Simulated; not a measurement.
# CdTe: interstitial O

What does interstitial O do to the electrons of CdTe? The defect is relaxed in a supercell and its densities are compared with the perfect crystal's.

The COD entry's cell or inner coordinates are ideal or old and differ from later refinements, so a difference from it is no clean test against experiment.

Method: DFT PBE, scalar-relativistic, plane waves, PAW.

**1. The system as given**

Symmetry: F-43m, No. 216, cubic system. The conventional cell has a = 6.410 Å, b = 6.410 Å, c = 6.410 Å, α = 90.00°, β = 90.00°, γ = 90.00°. Cd (site symmetry -43m) is surrounded by 4 Te at 2.78 Å. Te (site symmetry -43m) is surrounded by 4 Cd at 2.78 Å.

As a file:

```cif
data_structure
_symmetry_space_group_name_H-M 'P 1'
_symmetry_Int_Tables_number 1
_cell_length_a 13.5977
_cell_length_b 13.5977
_cell_length_c 13.5977
_cell_angle_alpha 60.000
_cell_angle_beta 60.000
_cell_angle_gamma 60.000
_cell_volume 1777.78
loop_
_atom_site_label
_atom_site_type_symbol
_atom_site_fract_x
_atom_site_fract_y
_atom_site_fract_z
_atom_site_occupancy
Cd1 Cd 0.00000 0.00000 0.00000 1
Cd2 Cd 0.00000 0.00000 0.33333 1
Cd3 Cd 0.00000 0.00000 0.66667 1
Cd4 Cd 0.00000 0.33333 0.00000 1
Cd5 Cd 0.00000 0.33333 0.33333 1
Cd6 Cd 0.00000 0.33333 0.66667 1
Cd7 Cd 0.00000 0.66667 0.00000 1
Cd8 Cd 0.00000 0.66667 0.33333 1
Cd9 Cd 0.00000 0.66667 0.66667 1
Cd10 Cd 0.33333 0.00000 0.00000 1
Cd11 Cd 0.33333 0.00000 0.33333 1
Cd12 Cd 0.33333 0.00000 0.66667 1
Cd13 Cd 0.33333 0.33333 0.00000 1
Cd14 Cd 0.33333 0.33333 0.33333 1
Cd15 Cd 0.33333 0.33333 0.66667 1
Cd16 Cd 0.33333 0.66667 0.00000 1
Cd17 Cd 0.33333 0.66667 0.33333 1
Cd18 Cd 0.33333 0.66667 0.66667 1
Cd19 Cd 0.66667 0.00000 0.00000 1
Cd20 Cd 0.66667 0.00000 0.33333 1
Cd21 Cd 0.66667 0.00000 0.66667 1
Cd22 Cd 0.66667 0.33333 0.00000 1
Cd23 Cd 0.66667 0.33333 0.33333 1
Cd24 Cd 0.66667 0.33333 0.66667 1
Cd25 Cd 0.66667 0.66667 0.00000 1
Cd26 Cd 0.66667 0.66667 0.33333 1
Cd27 Cd 0.66667 0.66667 0.66667 1
Te1 Te 0.08333 0.08333 0.08333 1
Te2 Te 0.08333 0.08333 0.41667 1
Te3 Te 0.08333 0.08333 0.75000 1
Te4 Te 0.08333 0.41667 0.08333 1
Te5 Te 0.08333 0.41667 0.41667 1
Te6 Te 0.08333 0.41667 0.75000 1
Te7 Te 0.08333 0.75000 0.08333 1
Te8 Te 0.08333 0.75000 0.41667 1
Te9 Te 0.08333 0.75000 0.75000 1
Te10 Te 0.41667 0.08333 0.08333 1
Te11 Te 0.41667 0.08333 0.41667 1
Te12 Te 0.41667 0.08333 0.75000 1
Te13 Te 0.41667 0.41667 0.08333 1
Te14 Te 0.41667 0.41667 0.41667 1
Te15 Te 0.41667 0.41667 0.75000 1
Te16 Te 0.41667 0.75000 0.08333 1
Te17 Te 0.41667 0.75000 0.41667 1
Te18 Te 0.41667 0.75000 0.75000 1
Te19 Te 0.75000 0.08333 0.08333 1
Te20 Te 0.75000 0.08333 0.41667 1
Te21 Te 0.75000 0.08333 0.75000 1
Te22 Te 0.75000 0.41667 0.08333 1
Te23 Te 0.75000 0.41667 0.41667 1
Te24 Te 0.75000 0.41667 0.75000 1
Te25 Te 0.75000 0.75000 0.08333 1
Te26 Te 0.75000 0.75000 0.41667 1
Te27 Te 0.75000 0.75000 0.75000 1
```

The runs take a perfect supercell of 54 atoms; the defect goes to fractional position (0.167, 0.500, 0.083).

**2. The perfect supercell**

input.yaml reads:

```yaml
crystal:
  lattice:
    - [0.0, 9.615, 9.615]
    - [9.615, 0.0, 9.615]
    - [9.615, 9.615, 0.0]
  atoms:
    - { symbol: Cd, position: [0.0, 0.0, 0.0] }
    - { symbol: Cd, position: [0.0, 0.0, 0.333333] }
    - { symbol: Cd, position: [0.0, 0.0, 0.666667] }
    - { symbol: Cd, position: [0.0, 0.333333, 0.0] }
    - { symbol: Cd, position: [0.0, 0.333333, 0.333333] }
    - { symbol: Cd, position: [0.0, 0.333333, 0.666667] }
    - { symbol: Cd, position: [0.0, 0.666667, 0.0] }
    - { symbol: Cd, position: [0.0, 0.666667, 0.333333] }
    - { symbol: Cd, position: [0.0, 0.666667, 0.666667] }
    - { symbol: Cd, position: [0.333333, 0.0, 0.0] }
    - { symbol: Cd, position: [0.333333, 0.0, 0.333333] }
    - { symbol: Cd, position: [0.333333, 0.0, 0.666667] }
    - { symbol: Cd, position: [0.333333, 0.333333, 0.0] }
    - { symbol: Cd, position: [0.333333, 0.333333, 0.333333] }
    - { symbol: Cd, position: [0.333333, 0.333333, 0.666667] }
    - { symbol: Cd, position: [0.333333, 0.666667, 0.0] }
    - { symbol: Cd, position: [0.333333, 0.666667, 0.333333] }
    - { symbol: Cd, position: [0.333333, 0.666667, 0.666667] }
    - { symbol: Cd, position: [0.666667, 0.0, 0.0] }
    - { symbol: Cd, position: [0.666667, 0.0, 0.333333] }
    - { symbol: Cd, position: [0.666667, 0.0, 0.666667] }
    - { symbol: Cd, position: [0.666667, 0.333333, 0.0] }
    - { symbol: Cd, position: [0.666667, 0.333333, 0.333333] }
    - { symbol: Cd, position: [0.666667, 0.333333, 0.666667] }
    - { symbol: Cd, position: [0.666667, 0.666667, 0.0] }
    - { symbol: Cd, position: [0.666667, 0.666667, 0.333333] }
    - { symbol: Cd, position: [0.666667, 0.666667, 0.666667] }
    - { symbol: Te, position: [0.083333, 0.083333, 0.083333] }
    - { symbol: Te, position: [0.083333, 0.083333, 0.416667] }
    - { symbol: Te, position: [0.083333, 0.083333, 0.75] }
    - { symbol: Te, position: [0.083333, 0.416667, 0.083333] }
    - { symbol: Te, position: [0.083333, 0.416667, 0.416667] }
    - { symbol: Te, position: [0.083333, 0.416667, 0.75] }
    - { symbol: Te, position: [0.083333, 0.75, 0.083333] }
    - { symbol: Te, position: [0.083333, 0.75, 0.416667] }
    - { symbol: Te, position: [0.083333, 0.75, 0.75] }
    - { symbol: Te, position: [0.416667, 0.083333, 0.083333] }
    - { symbol: Te, position: [0.416667, 0.083333, 0.416667] }
    - { symbol: Te, position: [0.416667, 0.083333, 0.75] }
    - { symbol: Te, position: [0.416667, 0.416667, 0.083333] }
    - { symbol: Te, position: [0.416667, 0.416667, 0.416667] }
    - { symbol: Te, position: [0.416667, 0.416667, 0.75] }
    - { symbol: Te, position: [0.416667, 0.75, 0.083333] }
    - { symbol: Te, position: [0.416667, 0.75, 0.416667] }
    - { symbol: Te, position: [0.416667, 0.75, 0.75] }
    - { symbol: Te, position: [0.75, 0.083333, 0.083333] }
    - { symbol: Te, position: [0.75, 0.083333, 0.416667] }
    - { symbol: Te, position: [0.75, 0.083333, 0.75] }
    - { symbol: Te, position: [0.75, 0.416667, 0.083333] }
    - { symbol: Te, position: [0.75, 0.416667, 0.416667] }
    - { symbol: Te, position: [0.75, 0.416667, 0.75] }
    - { symbol: Te, position: [0.75, 0.75, 0.083333] }
    - { symbol: Te, position: [0.75, 0.75, 0.416667] }
    - { symbol: Te, position: [0.75, 0.75, 0.75] }
basis:
  ecutwfc: 420
  fft_grid_basis: typed
kpoints:
  mp_grid: { grid: [1, 1, 1] }
hamiltonian:
  xc: pbe
  pseudopotentials: { kind: paw }
scf:
  occupations: { method: gaussian, width: 0.05 }
output:
  forces: true
  stress: false
  eigenvalues: true
  bader: false
  write_density: true
  volumetric_format: npy
```

Started as:

```console
dft run input.yaml --threads 8 --pin off --max-ram 16384MiB --backend cpu --events-out ev --progress --plain --runs-dir out
```

What it wrote, shortened:

```text
Warning: the atoms were moved onto the symmetric positions of the space group found under crystal.symmetry.tolerance 1.0e-5 (fractional; no operation is sought that the atoms, as they stand in a round, miss by more than twice it, and no atom is moved by as much as it), and the run uses [...]
Warning: RAYON_NUM_THREADS=8 ignored (pool sized by the plan → 8); use --threads N
[...]
Pseudopotentials: kind: paw
Pseudopotential: Cd, paw, valence charge 20, recommended cutoff 420 eV (normal), Cd.paw
Pseudopotential: Te, paw, valence charge 16, recommended cutoff 420 eV (normal), Te.paw
Functional definition: PBE
[...]
Crystal: 54 atoms, lattice volume = 1777.779 Å³
Basis set: ecut = 420 eV, 34717 PW (Γ), exchange–correlation on 192×192×192 points (8 copies of the dense FFT grid, shifted against one another)
[...]
k-points: 1
[...]
SCF iter   1: F=—  HF=-411344.947237 eV  |F-HF|=—  |Δ(HF+E_count)|=         —  Δρ=1.60e-3  dr2=7.98e-2  ethr=1.77e-3  ⟨swp⟩=6.0  Hψ=2074  notcnv=0  defer=24
[...]
SCF iter   8: F=-411344.942608 eV  HF=-411344.942608 eV  |F-HF|=1.65e-8  |Δ(HF+E_count)|=   6.48e-7  Δρ=5.60e-7  dr2=4.31e-9  ethr=1.03e-11  ⟨swp⟩=12.0  Hψ=2467  notcnv=0
[...]
SCF converged after 8 iterations
Free energy (F): -411344.942608 eV
[...]
E sigma→0 (E₀):  -411344.942608 eV
Fermi energy:    8.440115 eV
[...]
--- Forces (eV/Å), atoms counted from 1 ---
  atom   1  Cd    -0.00000000    -0.00000000     0.00000000
  atom   2  Cd    -0.00000000    -0.00000000     0.00000000
  atom   3  Cd    -0.00000000    -0.00000000     0.00000000
  atom   4  Cd    -0.00000000    -0.00000000     0.00000000
  atom   5  Cd    -0.00000000    -0.00000000     0.00000000
  atom   6  Cd    -0.00000000    -0.00000000     0.00000000
  atom   7  Cd    -0.00000000    -0.00000000     0.00000000
  atom   8  Cd    -0.00000000    -0.00000000     0.00000000
[...]
--- Band table (eV) ---
[...]
```

It took 12 s on 8 threads of Arm Neoverse V2, shared host; peak memory 2.9 GiB.

**3. Relaxing the defect cell**


input.yaml, as its differences from that of step 2:

```diff
@@ -12,3 +12,3 @@
     - { symbol: Cd, position: [0.0, 0.333333, 0.666667] }
-    - { symbol: Cd, position: [0.0, 0.666667, 0.0] }
+    - { symbol: Cd, position: [-0.0020035518, 0.6701895655, -0.0036686827], spin: 0.5 }
     - { symbol: Cd, position: [0.0, 0.666667, 0.333333] }
@@ -18,3 +18,3 @@
     - { symbol: Cd, position: [0.333333, 0.0, 0.666667] }
-    - { symbol: Cd, position: [0.333333, 0.333333, 0.0] }
+    - { symbol: Cd, position: [0.3310165459, 0.3331066321, 0.0031195065], spin: 0.5 }
     - { symbol: Cd, position: [0.333333, 0.333333, 0.333333] }
@@ -36,6 +36,6 @@
     - { symbol: Te, position: [0.083333, 0.083333, 0.75] }
-    - { symbol: Te, position: [0.083333, 0.416667, 0.083333] }
+    - { symbol: Te, position: [0.0816461526, 0.4191923848, 0.0837439727], spin: 0.5 }
     - { symbol: Te, position: [0.083333, 0.416667, 0.416667] }
     - { symbol: Te, position: [0.083333, 0.416667, 0.75] }
-    - { symbol: Te, position: [0.083333, 0.75, 0.083333] }
+    - { symbol: Te, position: [0.0812067019, 0.757277513, 0.0821485618] }
     - { symbol: Te, position: [0.083333, 0.75, 0.416667] }
@@ -45,3 +45,3 @@
     - { symbol: Te, position: [0.416667, 0.083333, 0.75] }
-    - { symbol: Te, position: [0.416667, 0.416667, 0.083333] }
+    - { symbol: Te, position: [0.4083309374, 0.4157670735, 0.0830302005] }
     - { symbol: Te, position: [0.416667, 0.416667, 0.416667] }
@@ -60,2 +60,5 @@
     - { symbol: Te, position: [0.75, 0.75, 0.75] }
+    - { symbol: O, position: [0.1657068377, 0.4996514684, 0.0823470596], spin: 0.5 }
+magnetization:
+  spin_polarized: true
 basis:
@@ -73,5 +76,10 @@
   stress: false
-  eigenvalues: true
+  eigenvalues: false
   bader: false
-  write_density: true
+  write_density: false
   volumetric_format: npy
+  populations: true
+relax:
+  adjacent_minimum: "off"
+  max_steps: 30
+  f_tol: 0.05
```

Started as:

```console
dft run input.yaml --threads 8 --pin off --max-ram 16384MiB --backend cpu --events-out ev --progress --plain --runs-dir out
```

What it wrote:

```text
settings of this run that can trade accuracy for cost: output.eigenvalues: false. Do not mix this run's numbers with those of runs without the same settings; the input reference describes each key
Warning: RAYON_NUM_THREADS=8 ignored (pool sized by the plan → 8); use --threads N
Engine: dft, aarch64-unknown-linux-gnu
[... 3 set-up lines as earlier in the session ...]
Pseudopotential: O, paw, valence charge 6, recommended cutoff 420 eV (normal), O.paw
[... 1 set-up line as earlier in the session ...]
  parameter kappa = 0.804
  parameter beta = 0.06672455060314922
  exchange = pbe_x(kappa = kappa, mu = beta*pi^2/3)
  correlation = pbe_c(beta = beta)
Crystal: 55 atoms, lattice volume = 1777.779 Å³
Basis set: ecut = 420 eV, 34717 PW (Γ), exchange–correlation on 192×192×192 points (8 copies of the dense FFT grid, shifted against one another)
Bands: 588, of which v1, the nominal top of the filled ones, is band 489 counted from 1 (488 counted from 0)
Symmetry: 1 space group operations
Space group: P1 (ITA 1), of the structure as read, at distance tolerance 1.2e-4 Å
Magnetic group: BNS 1.1 (UNI 1), of the structure as read, at distance tolerance 1.2e-4 Å
k-points: 1
Non-local potential: Cd, projectors of the file, l = 0: 3, l = 1: 2, l = 2: 2, l = 3: 1
Non-local potential: Te, projectors of the file, l = 0: 2, l = 1: 2, l = 2: 2, l = 3: 2
Non-local potential: O, projectors of the file, l = 0: 2, l = 1: 2, l = 2: 1
PAW form: soft (Blöchl's): semilocal exchange-correlation on the pseudo side does not see the compensation charge
PAW one-centre angular grid: Cd, 590 points (default); XC on 64 Gauss nodes
PAW one-centre angular grid: Te, 590 points (default); XC on 64 Gauss nodes
PAW one-centre angular grid: O, 110 points (default); XC on 64 Gauss nodes
Initial density: superposition of atomic densities (chi_scale 0.1, normalization cell, long waves kept (reshape's long-wave potential 0.53 eV rms))
Starting moments: Σ|m| = 2 μB on 4 of 55 sites
Initial wavefunctions: pseudopotential atomic-orbital guess
Functional: x = pbe(κ = 0.804, μ = 0.2195149727645171), c = pbe(β = 0.06672455060314922)
SCF iter   1: F=—  HF=-411927.841946 eV  |F-HF|=—  |Δ(HF+E_count)|=         —  Δρ=3.51e-2 (↑3.51e-2 ↓2.87e-2)  dr2=1.94e2  dr2_m=7.41e-1  M=0.199 μB ∫|m|=0.370 μB  β_m=0.30  ethr=3.10e-3  ⟨swp⟩=6.0  Hψ=4190  notcnv=0  defer=48
preconditioner: auto → Kerker (q_TF=auto, 2.470 Å⁻¹)  [metal: Δε(μ)=0.007 eV  Ē_g=11.008 eV  σ=0.050 eV  W_gap=0.07  n_scr=458 (ndim 8)  ℏωp=19.5 eV  f_vac=0.141  D(μ)=58.09/eV (n_scr^D=410)]
spin=Collinear: Kerker preconditioning applied to the charge; magnetization (m = ρ↑ − ρ↓) channel mixes plain (no charge-response kernel on spin).
SCF iter   2: F=—  HF=-411915.959866 eV  |F-HF|=—  |Δ(HF+E_count)|=    1.19e1  Δρ=1.64e-2 (↑1.47e-2 ↓1.64e-2)  dr2=2.56e1  dr2_m=3.77e-1  M=0.000 μB ∫|m|=0.194 μB  β_m=0.30  ethr=3.10e-3  ⟨swp⟩=4.0  Hψ=2387  notcnv=0  defer=154
preconditioner: auto → Resta (q_TF=auto, 2.470 Å⁻¹)  ε∞=4.1  [insulator: Δε(μ)=0.258 eV  Ē_g=11.114 eV  σ=0.050 eV  W_gap=1.00  n_scr=458 (ndim 8)  ℏωp=19.5 eV  f_vac=0.149  D(μ)=0.04/eV (n_scr^D=0)  ε∞_Penn≈4.1]
spin=Collinear: Resta preconditioning applied to the charge; magnetization (m = ρ↑ − ρ↓) channel mixes plain (no charge-response kernel on spin).
SCF iter   3: F=—  HF=-411911.617970 eV  |F-HF|=—  |Δ(HF+E_count)|=    4.34e0  Δρ=9.23e-3 (↑8.82e-3 ↓9.23e-3)  dr2=1.00e1  dr2_m=1.91e-1  M=0.001 μB ∫|m|=0.184 μB  β_m=0.30  ethr=2.61e-3  ⟨swp⟩=3.0  Hψ=1706  notcnv=0  defer=172
SCF iter   4: F=—  HF=-411909.252146 eV  |F-HF|=—  |Δ(HF+E_count)|=    2.37e0  Δρ=6.45e-3 (↑6.45e-3 ↓5.25e-3)  dr2=2.58e0  dr2_m=9.66e-2  M=0.002 μB ∫|m|=0.160 μB  β_m=0.30  ethr=1.02e-3  ⟨swp⟩=3.0  Hψ=1884  notcnv=0  defer=178
[... 135 lines left out ...]
    - { symbol: Te, position: [0.07752475509244942, 0.06283341572650818, 0.43056945309862926] }
    - { symbol: Te, position: [0.078488135183081, 0.0875066150230747, 0.7398230724698892] }
    - { symbol: Te, position: [-0.009519601911523262, 0.4376203364488812, 0.09068256948902967] }
    - { symbol: Te, position: [0.08451197102499028, 0.4104847285951553, 0.36633981784166647] }
    - { symbol: Te, position: [0.08113917319931407, 0.4037465434806674, 0.7291670945075921] }
    - { symbol: Te, position: [0.10431944354971373, 0.7689369238596835, 0.08524610854656611] }
    - { symbol: Te, position: [0.08312523282070916, 0.7332378260554915, 0.4264126368330304] }
    - { symbol: Te, position: [0.09092627408851667, 0.7437921583856231, 0.7454778722411297] }
    - { symbol: Te, position: [0.3941329293237059, 0.1216257648399609, 0.08695706705203021] }
    - { symbol: Te, position: [0.4154068627272027, 0.08742726746693147, 0.42065566949729916] }
    - { symbol: Te, position: [0.4158964006889166, 0.08478302992606884, 0.7502244979648722] }
    - { symbol: Te, position: [0.43657878870587746, 0.43352881829823514, 0.07558339471085268] }
    - { symbol: Te, position: [0.4031870239686583, 0.42586053380634786, 0.41380647167656054] }
    - { symbol: Te, position: [0.3970074716617711, 0.4252536722875382, 0.7569215760548206] }
    - { symbol: Te, position: [0.4449998973535824, 0.7604479026238815, 0.08487716710507243] }
    - { symbol: Te, position: [0.4306507574076208, 0.7601834625810886, 0.40190170873994635] }
    - { symbol: Te, position: [0.4171909212232805, 0.7494643846653781, 0.7522824919113283] }
    - { symbol: Te, position: [0.7405516215953172, 0.08938309332675703, 0.0912882525192995] }
    - { symbol: Te, position: [0.7486617163133223, 0.08481403720829328, 0.42161481249787963] }
    - { symbol: Te, position: [0.7327374570344913, 0.07946343220922497, 0.7695261794483066] }
    - { symbol: Te, position: [0.7690815125152525, 0.41120527803625107, 0.09539071062622095] }
    - { symbol: Te, position: [0.725133928700318, 0.41552521308923945, 0.44186553039405585] }
    - { symbol: Te, position: [0.7583581364672134, 0.4107937329402551, 0.7482709230623457] }
    - { symbol: Te, position: [0.7875567653102094, 0.7565245358990289, 0.07775490291455034] }
    - { symbol: Te, position: [0.7545831089647782, 0.7457199978928869, 0.4229067257054393] }
    - { symbol: Te, position: [0.7499178606409321, 0.7423263090331557, 0.7618865125977449] }
    - { symbol: O, position: [0.12903528409335746, 0.47866708901937666, 0.06457569086153186] }
--- Löwdin populations: 55 sites ---
  site symbol       q [e]    m [muB]
     0     Cd     18.8247     0.0000
     1     Cd     18.8225    -0.0000
     2     Cd     18.8240     0.0000
     3     Cd     18.8872     0.0000
     4     Cd     18.8648     0.0000
     5     Cd     18.8575     0.0000
     6     Cd     18.7959     0.0000
     7     Cd     18.8283     0.0000
     8     Cd     18.8208    -0.0000
     9     Cd     18.8269     0.0000
    10     Cd     18.8235    -0.0000
    11     Cd     18.8203    -0.0000
    12     Cd     18.7691     0.0000
    13     Cd     18.8265     0.0000
    14     Cd     18.8232     0.0000
    15     Cd     18.8239     0.0000
    16     Cd     18.8237    -0.0000
    17     Cd     18.8246     0.0000
    18     Cd     18.8533    -0.0000
    19     Cd     18.8221     0.0000
    20     Cd     18.8225     0.0000
    21     Cd     18.8448     0.0000
    22     Cd     18.8272    -0.0000
    23     Cd     18.8277     0.0000
    24     Cd     18.8301     0.0000
    25     Cd     18.8287     0.0000
    26     Cd     18.8223     0.0000
    27     Te     16.9460     0.0000
    28     Te     16.9502     0.0000
    29     Te     16.9626    -0.0000
    30     Te     16.0850    -0.0000
    31     Te     16.8912     0.0000
    32     Te     16.9475     0.0000
    33     Te     16.9383    -0.0000
    34     Te     16.9597    -0.0000
    35     Te     16.9410    -0.0000
    36     Te     16.9439     0.0000
    37     Te     16.9680    -0.0000
    38     Te     16.9669    -0.0000
    39     Te     16.9478    -0.0000
    40     Te     16.9556    -0.0000
    41     Te     16.9473     0.0000
    42     Te     16.9552    -0.0000
    43     Te     16.9578     0.0000
    44     Te     16.9719    -0.0000
    45     Te     16.9579     0.0000
    46     Te     16.9652    -0.0000
    47     Te     16.9692    -0.0000
    48     Te     16.8596     0.0000
    49     Te     16.9702     0.0000
    50     Te     16.9593    -0.0000
    51     Te     16.9086    -0.0000
    52     Te     16.9672    -0.0000
    53     Te     16.9646     0.0000
    54      O      7.0140     0.0000
  spilling = 0.005994 (of n_electrons = 978.000000)
settings of this run that can trade accuracy for cost: output.eigenvalues: false. Do not mix this run's numbers with those of runs without the same settings; the input reference describes each key
```

Run time: 5.4 min. Hardware: 8 threads of Arm Neoverse V2, shared host; peak memory 5 GiB.

| step | energy from step 1 (eV) | largest force component (eV/Å) |
| --- | --- | --- |
| 1 | 0.000 | 2.121 |
| 2 | -0.461 | 0.526 |
| 3 | -0.711 | 0.475 |
| 4 | -0.923 | 0.450 |
| 5 | -1.079 | 0.394 |
| 6 | -1.260 | 0.361 |
| 7 | -1.393 | 0.307 |
| 8 | -1.492 | 0.256 |
| 9 | -1.593 | 0.366 |
| 10 | -1.683 | 0.309 |
| 11 | -1.725 | 0.090 |
| 12 | -1.733 | 0.127 |
| 13 | -1.742 | 0.122 |
| 14 | -1.745 | 0.020 |
| 15 | -1.745 | 0.020 |

(Part 1 of 3 ends here.)
